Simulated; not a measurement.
# Li3Bi: single points about a listed cell, part 2 of 2

Aim: see how energy, forces, stress and gap of Li3Bi answer to random distortions, further strains and shifts, swapped elements, distortions that keep the symmetry. Nothing is relaxed unless a step says so.

DFT PBEsol, scalar-relativistic, plane waves, PAW.

### 6 Substitution of an element, cell strained: Li → Na

The input, input.yaml:

```yaml
crystal:
  lattice:
    - [0.0, 3.6441261826, 3.6441261826]
    - [3.6441261826, 0.0, 3.6441261826]
    - [3.6441261826, 3.6441261826, 0.0]
  atoms:
    - { symbol: Na, position: [0.75, 0.75, 0.75] }
    - { symbol: Na, position: [0.5, 0.5, 0.5] }
    - { symbol: Na, position: [0.25, 0.25, 0.25] }
    - { symbol: Bi, position: [0.0, 0.0, 0.0] }
basis:
  ecutwfc: 420
kpoints:
  mp_grid: { grid: [10, 10, 10] }
hamiltonian:
  xc: pbesol
scf:
  occupations: { method: gaussian, width: 0.1 }
output:
  forces: true
  stress: true
  eigenvalues: true
  populations: true
```

Run with:

```sh
> dft run input.yaml --threads 1 --pin off --max-ram 1331MiB --backend cpu --events-out ev --progress --plain --runs-dir out
```

Log, cut to the lines that bear on the results:

```text
Warning: RAYON_NUM_THREADS=1 ignored (pool sized by the plan → 1); use --threads N
[...]
Pseudopotentials: kind: paw
Pseudopotential: Na, paw, valence charge 9, recommended cutoff 420 eV (normal), Na.paw
Pseudopotential: Bi, paw, valence charge 15, recommended cutoff 420 eV (normal), Bi.paw
Functional definition: PBEsol
[...]
Crystal: 4 atoms, lattice volume = 96.785 Å³
Basis set: ecut = 420 eV, 1917 PW (Γ), exchange–correlation on 72×72×72 points (8 copies of the dense FFT grid, shifted against one another)
Bands: 26, of which v1, the nominal top of the filled ones, is band 21 counted from 1 (20 counted from 0)
Symmetry: 48 space group operations
Space group: Fm-3m (ITA 225), of the structure as read, at distance tolerance 4.6e-5 Å
k-points: 47 of 1000
[...]
SCF iter   1: F=—  HF=-16671.015246 eV  |F-HF|=—  |Δ(HF+E_count)|=         —  Δρ=2.86e-3  dr2=5.66e-3  ethr=1.77e-3  ⟨swp⟩=6.0  Hψ=5052  notcnv=0
[...]
SCF converged after 6 iterations
Free energy (F): -16671.009788 eV
[...]
E sigma→0 (E₀):  -16671.009631 eV
Entropy (-TS):   -0.000314 eV (-0.078 meV/atom)
Fermi energy:    6.134405 eV
[...]
--- Forces (eV/Å), atoms counted from 1 ---
  atom   1  Na     0.00000000     0.00000000    -0.00000000
  atom   2  Na     0.00000000    -0.00000000    -0.00000000
  atom   3  Na     0.00000000     0.00000000     0.00000000
  atom   4  Bi    -0.00000000     0.00000000    -0.00000000
[...]
--- Stress (GPa, compression-positive) ---
        3.323024       0.000000      -0.000000
        0.000000       3.323024       0.000000
       -0.000000       0.000000       3.323024
  P = ⅓ Tr σ = 3.3230 GPa (33.230 kbar)
--- Band table (eV; the first three rows and the last of 47) ---
[... band rows left out ...]
[...]
--- Löwdin populations: 4 sites ---
  site symbol       q [e]
     0     Na      8.4658
     1     Na      8.4568
     2     Na      8.4658
     3     Bi     16.4770
  spilling = 0.003206 (of n_electrons = 42.000000)
```

Run time: 6.8 s. Hardware: 1 thread of an Arm CPU, shared host; peak memory 0.45 GiB.

By site:

| atom | Löwdin electrons |
| --- | --- |
| Na1 | 8.47 |
| Na2 | 8.46 |
| Na3 | 8.47 |
| Bi4 | 16.48 |

### 7 A change within the space group

What differs from the listed cell: strain xx, yy, zz, yz, xz, xy = +2.9, +2.9, +2.9, +0.0, +0.0, +0.0 %.

The input, input.yaml:

```yaml
crystal:
  lattice:
    - [0.0, 3.4433519633, 3.4433519633]
    - [3.4433519633, 0.0, 3.4433519633]
    - [3.4433519633, 3.4433519633, 0.0]
  atoms:
    - { symbol: Li, position: [0.75, 0.75, 0.75] }
    - { symbol: Li, position: [0.5, 0.5, 0.5] }
    - { symbol: Li, position: [0.25, 0.25, 0.25] }
    - { symbol: Bi, position: [0.0, 0.0, 0.0] }
basis:
  ecutwfc: 420
kpoints:
  mp_grid: { grid: [10, 10, 10] }
hamiltonian:
  xc: pbesol
scf:
  occupations: { method: gaussian, width: 0.05 }
output:
  forces: true
  stress: true
  eigenvalues: true
```

Run with:

```sh
> dft run input.yaml --threads 1 --pin off --max-ram 1331MiB --backend cpu --events-out ev --progress --plain --runs-dir out
```

Log, cut to the lines that bear on the results:

```text
Warning: RAYON_NUM_THREADS=1 ignored (pool sized by the plan → 1); use --threads N
[...]
Pseudopotentials: kind: paw
Pseudopotential: Li, paw, valence charge 3, recommended cutoff 420 eV (normal), Li.paw
Pseudopotential: Bi, paw, valence charge 15, recommended cutoff 420 eV (normal), Bi.paw
Functional definition: PBEsol
[...]
Crystal: 4 atoms, lattice volume = 81.653 Å³
Basis set: ecut = 420 eV, 1639 PW (Γ), exchange–correlation on 72×72×72 points (8 copies of the dense FFT grid, shifted against one another)
Bands: 16, of which v1, the nominal top of the filled ones, is band 12 counted from 1 (11 counted from 0)
Symmetry: 48 space group operations
Space group: Fm-3m (ITA 225), of the structure as read, at distance tolerance 4.3e-5 Å
k-points: 47 of 1000
[...]
SCF iter   1: F=—  HF=-12853.201050 eV  |F-HF|=—  |Δ(HF+E_count)|=         —  Δρ=1.85e-3  dr2=3.69e-3  ethr=1.77e-3  ⟨swp⟩=5.4  Hψ=3490  notcnv=0
[...]
SCF iter   6: F=-12853.198005 eV  HF=-12853.198005 eV  |F-HF|=1.51e-10  |Δ(HF+E_count)|=   2.16e-7  Δρ=3.36e-6  dr2=6.40e-9  ethr=4.17e-10  ⟨swp⟩=7.1  Hψ=3643  notcnv=0
[...]
SCF converged after 6 iterations
Free energy (F): -12853.198005 eV
[...]
E sigma→0 (E₀):  -12853.198005 eV
Fermi energy:    5.420391 eV
[...]
--- Forces (eV/Å), atoms counted from 1 ---
  atom   1  Li     0.00000000    -0.00000000     0.00000000
  atom   2  Li     0.00000000    -0.00000000    -0.00000000
  atom   3  Li     0.00000000    -0.00000000     0.00000000
  atom   4  Bi    -0.00000000     0.00000000     0.00000000
[...]
--- Stress (GPa, compression-positive) ---
       -2.527107      -0.000000      -0.000000
        0.000000      -2.527107      -0.000000
        0.000000      -0.000000      -2.527107
  P = ⅓ Tr σ = -2.5271 GPa (-25.271 kbar)
--- Band table (eV; the first three rows and the last of 47) ---
  k-point 0: bands = ["-41.3389", "-40.5589", "-40.5541", "-16.5338", "-16.5338", "-16.5338", "-16.5161", "-16.5161", "-5.2411", "5.2308", "5.2308", "5.2308", "5.8526", "8.1459", "8.1459", "8.1459"]
[...]
```

It took 3.6 s on 1 thread of an Arm CPU, shared host; peak memory 0.43 GiB.

### 8 A change within the space group

What differs from the listed cell: strain xx, yy, zz, yz, xz, xy = +2.1, +2.1, +2.1, +0.0, +0.0, +0.0 %.

input.yaml, as its differences from that of step 7:

```diff
@@ -2,5 +2,5 @@
   lattice:
-    - [0.0, 3.4433519633, 3.4433519633]
-    - [3.4433519633, 0.0, 3.4433519633]
-    - [3.4433519633, 3.4433519633, 0.0]
+    - [0.0, 3.4162534441, 3.4162534441]
+    - [3.4162534441, 0.0, 3.4162534441]
+    - [3.4162534441, 3.4162534441, 0.0]
   atoms:
@@ -22 +22,2 @@
   eigenvalues: true
+  populations: true
```

Run with:

```sh
> dft run input.yaml --threads 1 --pin off --max-ram 1331MiB --backend cpu --events-out ev --progress --plain --runs-dir out
```

Log, cut to the lines that bear on the results:

```text
Warning: RAYON_NUM_THREADS=1 ignored (pool sized by the plan → 1); use --threads N
[...]
Pseudopotentials: kind: paw
Pseudopotential: Li, paw, valence charge 3, recommended cutoff 420 eV (normal), Li.paw
Pseudopotential: Bi, paw, valence charge 15, recommended cutoff 420 eV (normal), Bi.paw
Functional definition: PBEsol
[...]
Crystal: 4 atoms, lattice volume = 79.741 Å³
Basis set: ecut = 420 eV, 1471 PW (Γ), exchange–correlation on 72×72×72 points (8 copies of the dense FFT grid, shifted against one another)
Bands: 16, of which v1, the nominal top of the filled ones, is band 12 counted from 1 (11 counted from 0)
Symmetry: 48 space group operations
Space group: Fm-3m (ITA 225), of the structure as read, at distance tolerance 4.3e-5 Å
k-points: 47 of 1000
[...]
SCF iter   1: F=—  HF=-12853.228777 eV  |F-HF|=—  |Δ(HF+E_count)|=         —  Δρ=1.96e-3  dr2=4.03e-3  ethr=1.77e-3  ⟨swp⟩=5.5  Hψ=3451  notcnv=0
[...]
SCF converged after 6 iterations
Free energy (F): -12853.225327 eV
[...]
E sigma→0 (E₀):  -12853.225327 eV
Fermi energy:    5.629075 eV
[...]
--- Forces (eV/Å), atoms counted from 1 ---
  atom   1  Li     0.00000000    -0.00000000    -0.00000000
  atom   2  Li     0.00000000     0.00000000     0.00000000
  atom   3  Li    -0.00000000    -0.00000000     0.00000000
  atom   4  Bi    -0.00000000     0.00000000     0.00000000
[...]
--- Stress (GPa, compression-positive) ---
       -2.040381       0.000000      -0.000000
        0.000000      -2.040381      -0.000000
        0.000000       0.000000      -2.040381
  P = ⅓ Tr σ = -2.0404 GPa (-20.404 kbar)
--- Band table (eV; the first three rows and the last of 47) ---
  k-point 0: bands = ["-41.1058", "-40.3298", "-40.3244", "-16.3488", "-16.3488", "-16.3488", "-16.3300", "-16.3300", "-5.1055", "5.4354", "5.4354", "5.4354", "6.1571", "8.3561", "8.3561", "8.3561"]
[...]
--- Löwdin populations: 4 sites ---
  site symbol       q [e]
     0     Li      2.4342
     1     Li      2.4299
     2     Li      2.4342
     3     Bi     16.4246
  spilling = 0.011545 (of n_electrons = 24.000000)
```

It took 4.3 s on 1 thread of an Arm CPU, shared host; peak memory 0.42 GiB.

Per atom:

| atom | Löwdin electrons |
| --- | --- |
| Li1 | 2.43 |
| Li2 | 2.43 |
| Li3 | 2.43 |
| Bi4 | 16.42 |

The Löwdin counts miss 0.28 of the 24 electrons, which the atomic orbitals do not span, so they are no charges.

### 9 A change within the space group

Against the listed cell: strain xx, yy, zz, yz, xz, xy = +2.4, +2.4, +2.4, +0.0, +0.0, +0.0 %.

input.yaml, as its differences from that of step 8:

```diff
@@ -2,5 +2,5 @@
   lattice:
-    - [0.0, 3.4162534441, 3.4162534441]
-    - [3.4162534441, 0.0, 3.4162534441]
-    - [3.4162534441, 3.4162534441, 0.0]
+    - [0.0, 3.4243829999, 3.4243829999]
+    - [3.4243829999, 0.0, 3.4243829999]
+    - [3.4243829999, 3.4243829999, 0.0]
   atoms:
@@ -22,2 +22 @@
   eigenvalues: true
-  populations: true
```

Run with:

```sh
> dft run input.yaml --threads 1 --pin off --max-ram 1331MiB --backend cpu --events-out ev --progress --plain --runs-dir out
```

Log, cut to the lines that bear on the results:

```text
Warning: RAYON_NUM_THREADS=1 ignored (pool sized by the plan → 1); use --threads N
[...]
Pseudopotentials: kind: paw
Pseudopotential: Li, paw, valence charge 3, recommended cutoff 420 eV (normal), Li.paw
Pseudopotential: Bi, paw, valence charge 15, recommended cutoff 420 eV (normal), Bi.paw
Functional definition: PBEsol
[...]
Crystal: 4 atoms, lattice volume = 80.311 Å³
Basis set: ecut = 420 eV, 1471 PW (Γ), exchange–correlation on 72×72×72 points (8 copies of the dense FFT grid, shifted against one another)
Bands: 16, of which v1, the nominal top of the filled ones, is band 12 counted from 1 (11 counted from 0)
Symmetry: 48 space group operations
Space group: Fm-3m (ITA 225), of the structure as read, at distance tolerance 4.3e-5 Å
k-points: 47 of 1000
[...]
SCF iter   1: F=—  HF=-12853.221088 eV  |F-HF|=—  |Δ(HF+E_count)|=         —  Δρ=1.93e-3  dr2=3.98e-3  ethr=1.77e-3  ⟨swp⟩=5.5  Hψ=3472  notcnv=0
[...]
SCF iter   6: F=-12853.217786 eV  HF=-12853.217786 eV  |F-HF|=2.50e-9  |Δ(HF+E_count)|=   6.41e-8  Δρ=1.91e-6  dr2=4.09e-9  ethr=1.66e-10  ⟨swp⟩=4.4  Hψ=3793  notcnv=0
[...]
SCF converged after 6 iterations
Free energy (F): -12853.217786 eV
[...]
E sigma→0 (E₀):  -12853.217786 eV
Fermi energy:    5.565736 eV
[...]
--- Forces (eV/Å), atoms counted from 1 ---
  atom   1  Li     0.00000000    -0.00000000    -0.00000000
  atom   2  Li     0.00000000    -0.00000000     0.00000000
  atom   3  Li    -0.00000000     0.00000000     0.00000000
  atom   4  Bi    -0.00000000     0.00000000    -0.00000000
[...]
--- Stress (GPa, compression-positive) ---
       -2.191887      -0.000000      -0.000000
       -0.000000      -2.191887       0.000000
        0.000000       0.000000      -2.191887
  P = ⅓ Tr σ = -2.1919 GPa (-21.919 kbar)
--- Band table (eV; the first three rows and the last of 47) ---
  k-point 0: bands = ["-41.1763", "-40.3991", "-40.3939", "-16.4049", "-16.4049", "-16.4049", "-16.3864", "-16.3864", "-5.1466", "5.3733", "5.3733", "5.3733", "6.0645", "8.2924", "8.2924", "8.2924"]
[...]
```

Run time: 3.6 s. Hardware: 1 thread of an Arm CPU, shared host; peak memory 0.43 GiB.

### 10 Results

This closing draws on all 2 parts.

```
step                                                case  energy (meV/atom)  pressure (GPa)  largest force (eV/Å)  gap on the mesh (eV)
   2                a distortion that keeps the symmetry               +0.0             3.5                  0.00                  0.44
   3              random moves and strain, cell strained              +26.7            -1.9                  0.55                  0.24
   4                     a change within the space group              -15.7            -0.8                  0.00                  0.39
   6  substitution of an element, cell strained: Li → Na                n/a             3.3                  0.00                  0.00
   7                     a change within the space group               +0.1            -2.5                  0.00                  0.37
   8                     a change within the space group               -6.8            -2.0                  0.00                  0.38
   9                     a change within the space group               -4.9            -2.2                  0.00                  0.38
```

Energies are counted from step 2, with the smearing taken to zero. Other atoms or functionals have another zero of energy (n/a). A gap of 0.00 means none on the mesh at this level.

In words: Among the distorted cells of the listed formula and level the largest force, 0.55 eV/Å, acts on Li1 in step 3. The pressure is 3.5 GPa in the smallest cell and -2.5 GPa in the largest; between them shape and moved atoms count too. Among the distorted cells of the listed formula and level the gap runs from 0.24 eV to 0.44 eV. These runs have no spin-orbit coupling; with Bi it would split and shift bands.

The gaps are Kohn-Sham values of a semilocal functional, not quasiparticle or optical gaps. Such gaps usually fall short of the measured ones; spin-orbit coupling, left out here, narrows gaps with Bi, so the two errors partly cancel. Counted by bands, a gap of 0.02 to 0.04 eV stays open on the mesh in 2 runs that read as metallic: the smearing reaches across it.
